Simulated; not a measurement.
# NbRu: stress in a strained cell, part 2 of 2

Aim: deform NbRu (zz strain of -2 %) and compute stress, forces and field gradients with LAPW, PAW and all-electron datasets made for the crystal.

DFT PBEsol; a database cell (COD). «Crystal datasets» are all-electron PAW datasets made for this crystal. Earlier steps stand in the parts before.

## (5) All-electron PAW on datasets made for the crystal

The input, input.yaml:

```yaml
crystal:
  lattice:
    - [3.0, 0.0, 0.0]
    - [0.0, 3.0, 0.0]
    - [0.0, 0.0, 3.3124]
  atoms:
    - { symbol: Nb, position: [0.0, 0.0, 0.0] }
    - { symbol: Ru, position: [0.5, 0.5, 0.5] }
kpoints:
  mp_grid: { grid: [11, 11, 10] }
scf:
  occupations: { method: fermi_dirac, width: 0.05 }
hamiltonian:
  xc: pbesol
  pseudopotentials: { kind: all_electron, datasets: crystal }
output:
  forces: true
  stress: true
  eigenvalues: true
  efg: { contact_densities: true }
```

Started as:

```
$ dft run input.yaml --threads 1 --pin off --max-ram 3072MiB --backend cpu --events-out ev --progress --plain --runs-dir out
```

Output:

```text
hamiltonian.pseudopotentials.datasets: crystal makes datasets for this crystal and solves the spheres of its atoms anew in each pass: cutoff 260.0 eV, the density's 1040.0 eV; for an error of 0.50 meV an atom under PBE, 1.0 meV for the cell; an energy difference from a run of another recipe may be off by several times the error for the cell, under r2SCAN by more, where some 0.1 meV an atom stays at smaller errors; Nb in spheres of 1.339 Å, 13 of its electrons in bands; Ru in spheres of 1.349 Å, 16 of its electrons in bands
band count auto-derived: 21 (N_el = 29.0; filled up to band 15; 19 by the electrons, moments and atoms)
Nb, Ru: output.efg is read without spin–orbit coupling, which moves field gradients at and beside such atoms by some per cent and up to a factor of two; PAW files take it under magnetization.noncollinear and magnetization.spin_orbit
Engine: dft
Pseudopotentials: kind: all_electron
Pseudopotential: Nb, paw, valence charge 13, recommended cutoff 260 eV (normal), Koelling and Harmon's equation, gaussian nucleus
Pseudopotential: Ru, paw, valence charge 16, recommended cutoff 260 eV (normal), Koelling and Harmon's equation, gaussian nucleus
Functional definition: PBEsol
  exchange = pbesol_x
  correlation = pbesol_c
Crystal: 2 atoms, lattice volume = 29.812 Å³
Basis set: ecut = 260 eV, 277 PW (Γ), exchange–correlation on 32×32×36 points (8 copies of the dense FFT grid, shifted against one another)
Bands: 21, of which v1, the nominal top of the filled ones, is band 15 counted from 1 (14 counted from 0)
Symmetry: 16 space group operations
Space group: P4/mmm (ITA 123), of the structure as read, at distance tolerance 3.1e-5 Å
k-points: 126 of 1210
Non-local potential: Nb, projectors of the file, l = 0: 2, l = 1: 2, l = 2: 2
Non-local potential: Ru, projectors of the file, l = 0: 2, l = 1: 2, l = 2: 2
PAW form: soft (Blöchl's): semilocal exchange-correlation on the pseudo side does not see the compensation charge
PAW one-centre angular grid: Nb, 590 points (default); XC on its mesh's 1879 points in the sphere
PAW one-centre angular grid: Ru, 590 points (default); XC on its mesh's 1873 points in the sphere
Initial density: superposition of atomic densities (neutral atoms: chi_scale 0, normalization atom)
Initial wavefunctions: pseudopotential atomic-orbital guess
Functional: x = pbesol(κ = 0.804, μ = 0.12345679012345678), c = pbesol(β = 0.046)
iter 1 solved again at ethr=1.34e-2 eV; its pass at ethr=1.00e-1 eV (dr2=3.87e0 eV) is discarded
SCF iter   1: F=—  HF=-227123.516437 eV  |F-HF|=—  |Δ(HF+E_count)|=         —  Δρ=1.15e-1  dr2=3.98e0  ethr=1.34e-2  ⟨swp⟩=2.4  Hψ=13387  notcnv=0
preconditioner: auto → none  [metal: Δε(μ)=0.001 eV  Ē_g=8.034 eV  σ=0.050 eV  W_gap=0.01  n_scr=6 (ndim 8)  ℏωp=24.5 eV  f_vac=0.000  D(μ)=2.20/eV (n_scr^D=26)  sad-step TF]
SCF iter   2: F=—  HF=-227122.766327 eV  |F-HF|=—  |Δ(HF+E_count)|=   7.50e-1  Δρ=6.67e-2  dr2=1.49e0  ethr=1.34e-2  ⟨swp⟩=2.0  Hψ=5292  notcnv=0
SCF iter   3: F=—  HF=-227123.071818 eV  |F-HF|=—  |Δ(HF+E_count)|=   3.05e-1  Δρ=1.32e-1  dr2=9.19e0  ethr=5.15e-3  ⟨swp⟩=3.6  Hψ=7402  notcnv=0  defer=1  recentre
SCF iter   4: F=—  HF=-227122.174712 eV  |F-HF|=—  |Δ(HF+E_count)|=   8.97e-1  Δρ=2.18e-2  dr2=1.98e-1  ethr=5.15e-3  ⟨swp⟩=3.1  Hψ=6531  notcnv=0
iter 5 solved again at ethr=3.33e-5 eV; its pass at ethr=6.82e-4 eV (dr2=9.66e-3 eV) is discarded
SCF iter   5: F=—  HF=-227122.230549 eV  |F-HF|=—  |Δ(HF+E_count)|=   5.58e-2  Δρ=5.43e-3  dr2=9.68e-3  ethr=3.33e-5  ⟨swp⟩=2.0  Hψ=11165  notcnv=0  defer=1
SCF iter   6: F=—  HF=-227122.234088 eV  |F-HF|=—  |Δ(HF+E_count)|=   3.54e-3  Δρ=2.07e-3  dr2=1.21e-3  ethr=3.33e-5  ⟨swp⟩=3.0  Hψ=5358  notcnv=0
SCF iter   7: F=—  HF=-227122.235823 eV  |F-HF|=—  |Δ(HF+E_count)|=   1.73e-3  Δρ=2.85e-4  dr2=1.45e-5  ethr=4.16e-6  ⟨swp⟩=3.0  Hψ=6335  notcnv=0
SCF iter   8: F=—  HF=-227122.235824 eV  |F-HF|=—  |Δ(HF+E_count)|=   6.23e-7  Δρ=8.33e-5  dr2=1.23e-6  ethr=4.98e-8  ⟨swp⟩=3.0  Hψ=4921  notcnv=0
SCF iter   9: F=—  HF=-227122.235823 eV  |F-HF|=—  |Δ(HF+E_count)|=   2.01e-7  Δρ=3.72e-5  dr2=2.95e-7  ethr=4.25e-9  ⟨swp⟩=3.0  Hψ=5219  notcnv=0
SCF iter  10: F=-227122.235823 eV  HF=-227122.235823 eV  |F-HF|=3.76e-8  |Δ(HF+E_count)|=   1.50e-8  Δρ=1.34e-5  dr2=5.46e-8  ethr=1.02e-9  ⟨swp⟩=2.0  Hψ=4557  notcnv=0
SCF 1 converged in 10 iterations: F = -227122.235818 eV  dr2 = 5.46e-8
  Residual-converged pass: ⟨swp⟩=3.0  Hψ=6136  notcnv=0  max |occ|·‖R‖ = 5.2e-6 eV (tolerance 5.3e-6 eV)  dr2=5.46e-8  dr2_onsite=1.78e-8  max |Δocc| = 3.6e-10
SCF converged after 10 iterations
Free energy (F): -227122.235818 eV
Harris-Foulkes:  -227122.235818 eV  (|F-HF|=3.76e-8)
Internal energy: -227122.214907 eV  (E = F + TS)
E sigma→0 (E₀):  -227122.225362 eV
Entropy (-TS):   -0.020912 eV (-10.456 meV/atom)
Past the cutoff: the bands carry plane waves up to 1.75 times it, of which those up to 1.5 times it add -0.000575 eV an atom, each by itself; the spheres take 0.000386 eV an atom off the energy for waves past 1.75 times it
By the cutoff:   a pressure is off by up to 0.009 GPa (1.2 times the spheres' own share and the shells' term, over an atom's volume, and 0.004 GPa: a bound that held against runs at twice the plane waves)
Past the cutoffs: a stress includes 0.0011 GPa for waves and charges beyond them, in addition to the slope of what the spheres take
In the spheres:  the bands' charges fall short by 4.4e-7 e at most (sound up to 1e-3)
Fermi energy:    24.479457 eV
--- Per-component energies (eV) ---
  The terms above E_closure are by the made datasets' own strengths, without shells solved beside the bands.
--- Forces (eV/Å), atoms counted from 1 ---
  atom   1  Nb    -0.00000000    -0.00000000     0.00000000
  atom   2  Ru     0.00000000     0.00000000     0.00000000
  max |Σ_I F_I| component: 3.94e-31 eV/Å
--- Stress (GPa, compression-positive) ---
       10.313237       0.000000       0.000000
        0.000000      10.313237       0.000000
        0.000000       0.000000      10.425607
  P = ⅓ Tr σ = 10.3507 GPa (103.507 kbar)
--- PAW observables at the nuclei: V_zz in 10²¹ V/m², potentials from the cell's mean, atoms counted from 1 ---
  atom   1  Nb V_zz =    -0.172255   η = 0.0000   by run symmetry: allowed
            electrostatic potential = -6146.878032 V   contact ρ = 540110.006568 e/Å³
  atom   2  Ru V_zz =    +4.173650   η = 0.0000   by run symmetry: allowed
            electrostatic potential = -6802.526063 V   contact ρ = 718417.539377 e/Å³
--- Band table (eV; the first three rows and the last of 126) ---
  k-point 0: bands = ["-48.4023", "-30.7402", "-18.4570", "-18.3726", "-18.3726", "-6.7237", "-6.5472", "-6.5472", "16.7924", "18.2956", "18.5170", "21.9801", "21.9801", "22.8723", "24.8077", "26.1204", "28.3633", "28.5518", "28.5518"]
  k-point 1: bands = ["-48.4019", "-30.7395", "-18.4603", "-18.3714", "-18.3714", "-6.7546", "-6.5486", "-6.5486", "16.9948", "18.4512", "18.6155", "22.0140", "22.0140", "22.9310", "24.5643", "26.1109", "28.0671", "28.0671", "28.2397"]
  k-point 2: bands = ["-48.4007", "-30.7376", "-18.4689", "-18.3684", "-18.3684", "-6.8346", "-6.5521", "-6.5521", "17.5700", "18.8794", "18.9061", "22.1208", "22.1208", "23.0964", "23.9189", "26.0364", "27.0547", "27.0547", "27.9093"]
  k-point 125: bands = ["-48.3682", "-30.6014", "-18.5343", "-18.5334", "-18.4763", "-7.1152", "-7.1123", "-6.8986", "20.6600", "20.8283", "21.1603", "21.4557", "21.6860", "21.7538", "24.1851", "24.9502", "27.7695", "28.7007", "32.5955"]
```

It took 16 s on 1 thread of Arm Neoverse V2, shared host; peak memory 0.65 GiB.

Result: pressure 10.35 GPa; no gap; Vzz Nb1 -0.17 (η = 0.00), Ru2 4.17 (η = 0.00) (10²¹ V/m²).

## (6) Side by side

Stress (GPa, compression positive):

```tsv
method	xx	yy	zz	yz	xz	xy
LAPW	10.31	10.31	10.42	0.00	0.00	0.00
PAW	10.31	10.31	10.46	0.00	0.00	0.00
crystal datasets	10.31	10.31	10.43	0.00	0.00	0.00
```

```
          method  pressure (GPa)  Vzz Nb1 (10²¹ V/m²)  Vzz Ru2 (10²¹ V/m²)  SCF cycles, all passes
            LAPW           10.35                    –                    –                      11
             PAW           10.36                -0.18                 4.00                       6
crystal datasets           10.35                -0.17                 4.17                      10
```

## (7) Results

The summary covers parts 1 to 2.

```
                                 quantity                                              value
                                 pressure  LAPW 10.35, PAW 10.36, crystal datasets 10.35 GPa
largest shear or deviatoric stress (LAPW)                                           0.07 GPa
```

In words: The largest part of the stress beyond the pressure is 0.07 GPa in size, in the zz component; the atoms are carried along and not relaxed. No run of the undeformed cell stands beside it, so the pressure holds what the given cell had before the change. PAW: stress within 0.03 GPa of LAPW. Crystal datasets: stress within 0.01 GPa of LAPW.
